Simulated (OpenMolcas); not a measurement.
# Gd⁴⁺: CASSCF and CASPT2 terms and fine-structure levels, part 2 of 2

Wanted: the level scheme of Gd⁴⁺ from active-space wave functions, then second-order correlation under several settings.

OpenMolcas 26.06; ANO-R1, X2C, active space 6 electrons in 7 orbitals (4f), orbitals: per spin and parity.

**9. CASPT2: IPEA 0.25, imaginary shift 0.1 (closed shells correlated: 5s 5p)**

Contents of a.inp:

```
>>> COPY JOB001 $Project.JobIph
&CASPT2
Multistate=7 1 2 3 4 5 6 7
Frozen=14 9
IPEA=0.25
Imaginary=0.1
MaxIter=60
WThr=0.0 0.3 0.05
PrWF=0.5
NoMix
>>> COPY JOB002 $Project.JobIph
&CASPT2
Multistate=77 1 2 3 4 5 6 7 8 9 10 11 12 13 14 15 16 17 18 19 20 21 22
23 24 25 26 27 28 29 30 31 32 33 34 35 36 37 38 39 40 41 42 43 44 45 46
47 48 49 50 51 52 53 54 55 56 57 58 59 60 61 62 63 64 65 66 67 68 69 70
71 72 73 74 75 76 77
NoMult
Frozen=14 9
IPEA=0.25
Imaginary=0.1
MaxIter=60
WThr=0.0 0.3 0.05
PrWF=0.5
NoMix
>>> COPY JOB003 $Project.JobIph
&CASPT2
Multistate=3 1 2 3
Frozen=14 9
IPEA=0.25
Imaginary=0.1
MaxIter=60
WThr=0.0 0.3 0.05
PrWF=0.5
NoMix
```

Started as:

```
> OMP_NUM_THREADS=1 MOLCAS_MEM=2252 MOLCAS_PROJECT=a pymolcas a.inp > a.log
```

The log of the run:

```text
Orbital specifications:
      -----------------------

      Symmetry species                           1   2
                                                ag  au
      Frozen orbitals                           14   9
      Inactive orbitals                          1   3
      Active orbitals                            0   7
      Secondary orbitals                        12  10
      Deleted orbitals                           0   0
      Number of basis functions                 27  29
Type of calculation                        MS-CASPT2
      Fock operator                              state-specific
      IPEA shift                                 0.25
      Real shift                                 0.00
      Imaginary shift                            0.10
      The input orbitals will be transformed to quasi-canonical
Reference energy:      -11263.9412316535
      E2 (Non-variational):      -0.1867073107
      Shift correction:          -0.0001440431
      E2 (Variational):          -0.1868513537
      Total energy:          -11264.1280830072
      Residual norm:              0.0000005580
      Reference weight:           0.95213
      Contributions to the CASPT2 correlation energy
      Active & Virtual Only:         -0.0302179396
      One Inactive Excited:          -0.0349098872
      Two Inactive Excited:          -0.1215794838
Reference energy:      -11263.9412316535
      E2 (Non-variational):      -0.1868890395
      Shift correction:          -0.0001455685
      E2 (Variational):          -0.1870346080
      Total energy:          -11264.1282662615
      Residual norm:              0.0000006418
      Reference weight:           0.95197
      Contributions to the CASPT2 correlation energy
      Active & Virtual Only:         -0.0302725475
      One Inactive Excited:          -0.0350754186
      Two Inactive Excited:          -0.1215410734
::    CASPT2 Root  1     Total energy: -11264.12808301
::    CASPT2 Root  2     Total energy: -11264.12826626
::    CASPT2 Root  3     Total energy: -11264.12805309
::    CASPT2 Root  4     Total energy: -11264.12816258
::    CASPT2 Root  5     Total energy: -11264.12808690
::    CASPT2 Root  6     Total energy: -11264.12817901
::    CASPT2 Root  7     Total energy: -11264.12827561
::    MS-CASPT2 Root  1     Total energy: -11264.12828883
::    MS-CASPT2 Root  2     Total energy: -11264.12826389
::    MS-CASPT2 Root  3     Total energy: -11264.12820267
::    MS-CASPT2 Root  4     Total energy: -11264.12814646
::    MS-CASPT2 Root  5     Total energy: -11264.12809419
::    MS-CASPT2 Root  6     Total energy: -11264.12806812
::    MS-CASPT2 Root  7     Total energy: -11264.12804228
Orbital specifications:
      -----------------------

      Symmetry species                           1   2
                                                ag  au
      Frozen orbitals                           14   9
      Inactive orbitals                          1   3
      Active orbitals                            0   7
      Secondary orbitals                        12  10
      Deleted orbitals                           0   0
      Number of basis functions                 27  29
Type of calculation                        SS-CASPT2
      Fock operator                              state-specific
      IPEA shift                                 0.25
      Real shift                                 0.00
      Imaginary shift                            0.10
      The input orbitals will be transformed to quasi-canonical
Reference energy:      -11263.8185925825
      E2 (Non-variational):      -0.1930764753
      Shift correction:          -0.0001559805
      E2 (Variational):          -0.1932324558
      Total energy:          -11264.0118250383
      Residual norm:              0.0000002291
      Reference weight:           0.94973
      Contributions to the CASPT2 correlation energy
      Active & Virtual Only:         -0.0367124477
      One Inactive Excited:          -0.0339272761
      Two Inactive Excited:          -0.1224367515
Reference energy:      -11263.8185925825
      E2 (Non-variational):      -0.1931451619
      Shift correction:          -0.0001563452
      E2 (Variational):          -0.1933015071
      Total energy:          -11264.0118940896
      Residual norm:              0.0000002431
      Reference weight:           0.94968
      Contributions to the CASPT2 correlation energy
      Active & Virtual Only:         -0.0367125115
      One Inactive Excited:          -0.0339927419
      Two Inactive Excited:          -0.1224399085
::    CASPT2 Root  1     Total energy: -11264.01182504
::    CASPT2 Root  2     Total energy: -11264.01189409
::    CASPT2 Root  3     Total energy: -11264.01183585
::    CASPT2 Root  4     Total energy: -11264.01191954
::    CASPT2 Root  5     Total energy: -11264.01187723
::    CASPT2 Root  6     Total energy: -11263.99248547
::    CASPT2 Root  7     Total energy: -11263.99233029
::    CASPT2 Root  8     Total energy: -11263.99238713
::    CASPT2 Root  9     Total energy: -11263.99240280
::    CASPT2 Root 10     Total energy: -11263.99244935
::    CASPT2 Root 11     Total energy: -11263.99237229
::    CASPT2 Root 12     Total energy: -11263.99242097
::    CASPT2 Root 13     Total energy: -11263.99244142
::    CASPT2 Root 14     Total energy: -11263.99240930
::    CASPT2 Root 15     Total energy: -11263.99238627
::    CASPT2 Root 16     Total energy: -11263.99240455
::    CASPT2 Root 17     Total energy: -11263.99243498
::    CASPT2 Root 18     Total energy: -11263.99268250
::    CASPT2 Root 19     Total energy: -11263.99243674
::    CASPT2 Root 20     Total energy: -11263.99239979
::    CASPT2 Root 21     Total energy: -11263.99257448
::    CASPT2 Root 22     Total energy: -11263.99238829
::    CASPT2 Root 23     Total energy: -11263.98835716
::    CASPT2 Root 24     Total energy: -11263.98846585
::    CASPT2 Root 25     Total energy: -11263.98843019
::    CASPT2 Root 26     Total energy: -11263.98848110
::    CASPT2 Root 27     Total energy: -11263.98844143
::    CASPT2 Root 28     Total energy: -11263.98843124
::    CASPT2 Root 29     Total energy: -11263.98849140
::    CASPT2 Root 30     Total energy: -11263.98839894
Orbital specifications:
      -----------------------

      Symmetry species                           1   2
                                                ag  au
      Frozen orbitals                           14   9
      Inactive orbitals                          1   3
      Active orbitals                            0   7
      Secondary orbitals                        12  10
      Deleted orbitals                           0   0
      Number of basis functions                 27  29
Type of calculation                        MS-CASPT2
      Fock operator                              state-specific
      IPEA shift                                 0.25
      Real shift                                 0.00
      Imaginary shift                            0.10
      The input orbitals will be transformed to quasi-canonical
Reference energy:      -11263.7159649278
      E2 (Non-variational):      -0.1951570004
      Shift correction:          -0.0001589804
      E2 (Variational):          -0.1953159808
      Total energy:          -11263.9112809086
      Residual norm:              0.0000001437
      Reference weight:           0.94923
      Contributions to the CASPT2 correlation energy
      Active & Virtual Only:         -0.0379640443
      One Inactive Excited:          -0.0336332961
      Two Inactive Excited:          -0.1235596600
Reference energy:      -11263.7159649278
      E2 (Non-variational):      -0.1951569871
      Shift correction:          -0.0001589796
      E2 (Variational):          -0.1953159667
      Total energy:          -11263.9112808945
      Residual norm:              0.0000001437
      Reference weight:           0.94923
      Contributions to the CASPT2 correlation energy
      Active & Virtual Only:         -0.0379640771
      One Inactive Excited:          -0.0336332500
      Two Inactive Excited:          -0.1235596600
::    CASPT2 Root  1     Total energy: -11263.91128091
::    CASPT2 Root  2     Total energy: -11263.91128089
::    CASPT2 Root  3     Total energy: -11263.91128093
::    MS-CASPT2 Root  1     Total energy: -11263.91128093
::    MS-CASPT2 Root  2     Total energy: -11263.91128091
::    MS-CASPT2 Root  3     Total energy: -11263.91128089
```

This run took 28 s in all on 1 thread, shared host.

These are the single-state energies of the run (the lines without MS-).

The roots that group into whole terms:

```
configuration  term  E (cm-1)  spread (cm-1)
          4f6    7F       0.0             49
          4f6    5D     25520             21
          4f6    5L     29790             77
          4f6    5G     30670             29
          4f6    5H     35580             60
          4f6    5F     40230             32
          4f6    5I     40510            105
```

Fine-structure levels, from the RASSI matrix with the averaged CASPT2 term energies on its diagonal:

```
Configuration  Term   J  E (cm-1)      g  Leading %  Second
          4f6    7F   0       0.0                93    7 5D
          4f6    7F   1       499  1.500         94    5 5D
          4f6    7F   2      1375  1.499         96    3 5D
          4f6    7F   3      2490  1.499         98        
          4f6    7F   4      3750  1.498         98        
          4f6    7F   5      5110  1.497         98        
          4f6    7F   6      6590  1.495         97    3 5G
          4f6    5D   0     21480                82   12 3P
          4f6    5D   1     23400  1.495         87    7 3P
          4f6    5D   2     26640  1.494         93    3 7F
          4f6    5D   3     30620  1.493         96    3 5F
          4f6    5L   6     32730  0.715         99        
          4f6    5L   7     33390  0.913         98        
          4f6    5L   8     34220  1.044         98        
          4f6    5G   4     34410  1.109         78   19 5H
          4f6    5G   3     34520  0.869         88   12 5H
          4f6    5G   5     34810  1.227         74   23 5H
          4f6    5G   2     34880  0.332        100        
          4f6    5L   9     35270  1.135         99        
          4f6    5D   4     35350  1.487         93    5 5F
          4f6    5G   6     35970  1.304         70   25 5H
          4f6    5L  10     36550  1.200        100        
          4f6    5H   3     40170  0.548         88   12 5G
          4f6    5H   4     40480  0.911         69   19 5G
```

**10. CASPT2 with a setting that is off**

Contents of a.inp:

```
>>> COPY JOB001 $Project.JobIph
&CASPT2
Multistate=7 1 2 3 4 5 6 7
Frozen=14 9
IPAE=0.25
Imaginary=0.1
MaxIter=60
WThr=0.0 0.3 0.05
PrWF=0.5
NoMix
```

The log of the run:

```text
|        MOLCAS_PRINT = 2
  |       MOLCAS_SOURCE = <dir>
  |    MOLCAS_STRUCTURE = 0
  |
   --------------------------------------------------------------------------------------
++ ---------   Input file   ---------
>>> COPY JOB001 $Project.JobIph
&CASPT2
Multistate=7 1 2 3 4 5 6 7
Frozen=14 9
IPAE=0.25
Imaginary=0.1
MaxIter=60
WThr=0.0 0.3 0.05
PrWF=0.5
NoMix
-- ----------------------------------
>>> COPY JOB001 a.JobIph
*** symbolic link created: INPORB -> a.RasOrb
--- Start Module: caspt2 at  ---
                                              &CASPT2
                                   only a single process is used
                       available to each process: 2.3 GB of memory, 1 thread
 ###    ERROR: Unrecognized keyword: IPAE                                    ###
--- Stop Module: caspt2 at  /rc=_RC_INPUT_ERROR_ ---
.####################.
.# User input error #.
.####################.
```

This run took 0.27 s in all on 1 thread, shared host.

What is wrong: A keyword is misspelt. OpenMolcas reads the first four letters of a keyword, so the setting is refused or falls back to its default.

**11. The methods side by side**

A. CASSCF
B. SS-CASPT2, IPEA 0.25, imaginary shift 0.1 (closed shells correlated: 5s 5p)

Energies in cm-1 above each method's lowest level.

```
   level      A      B
 4f6 7F0    0.0    0.0
 4f6 7F1    480    499
 4f6 7F2   1334   1375
 4f6 7F3   2434   2490
 4f6 7F4   3690   3750
 4f6 7F5   5059   5110
 4f6 7F6   6545   6590
 4f6 5D0  22747  21480
 4f6 5D1  24666  23400
 4f6 5D2  27916  26640
 4f6 5D3  31929  30620
 4f6 5L6  33560  32730
 4f6 5L7  34223  33390
 4f6 5L8  35060  34220
 4f6 5G4  35759  34410
 4f6 5G3  35873  34520
 4f6 5L9  36099  35270
 4f6 5G5  36152  34810
 4f6 5G2  36236  34880
 4f6 5D4  36681  35350
 4f6 5G6  37289  35970
4f6 5L10  37365  36550
```

**12. Summary of results**

This closing draws on all 2 parts.

| quantity | value |
| --- | --- |
| method | SS-CASPT2, IPEA 0.25, imaginary shift 0.1 (closed shells correlated: 5s 5p) |
| lowest level | 4f6 7F0, 93 % of that term |
| ground level listed by NIST | 7F0 |
| first excited level | 4f6 7F1 at 499 cm-1 |
| lowest level of another term | 4f6 5D0 at 21480 cm-1 |
| spin-orbit lowering of the lowest level | 5034 cm-1 |
| strongest of the lines computed, by gA (one parity, so forbidden lines), at CASSCF energies | 4f6 5G6 → 4f6 7F6, 325.3 nm, A = 2.39e+01 s⁻¹ |

Cost and accuracy by method:

```
                                              method  time of its own steps  time with the reference  mean absolute difference from method B (cm-1)
                                           A. CASSCF                   63 s                     63 s                                            800
B. SS-CASPT2, IPEA 0.25, imaginary shift 0.1, +5s 5p                   28 s                     92 s                                              0
```

Times are of one thread on a shared host.

In words: The multiplet 7F is regular; its intervals divided by the larger J differ by 71 % of their mean, where Landé's rule for pure LS coupling makes them equal. Second-order correlation (method B) scales the levels of the lowest configuration above 5000 cm⁻¹ by 0.94 to 1.01. Only the configurations of the active space and the roots asked for are present. The triplets rest on orbitals optimised for another spin in at least one step, which raises them against the optimised states. Not all states of the active space went into the spin-orbit step. CASPT2 does not keep the components of a term degenerate, and the means are used. High states of lower spin are left out of the spin-orbit mixing. The basis is small and contracted for the neutral atom, so it is rough for this charge. Levels of other configurations are missing from the list.
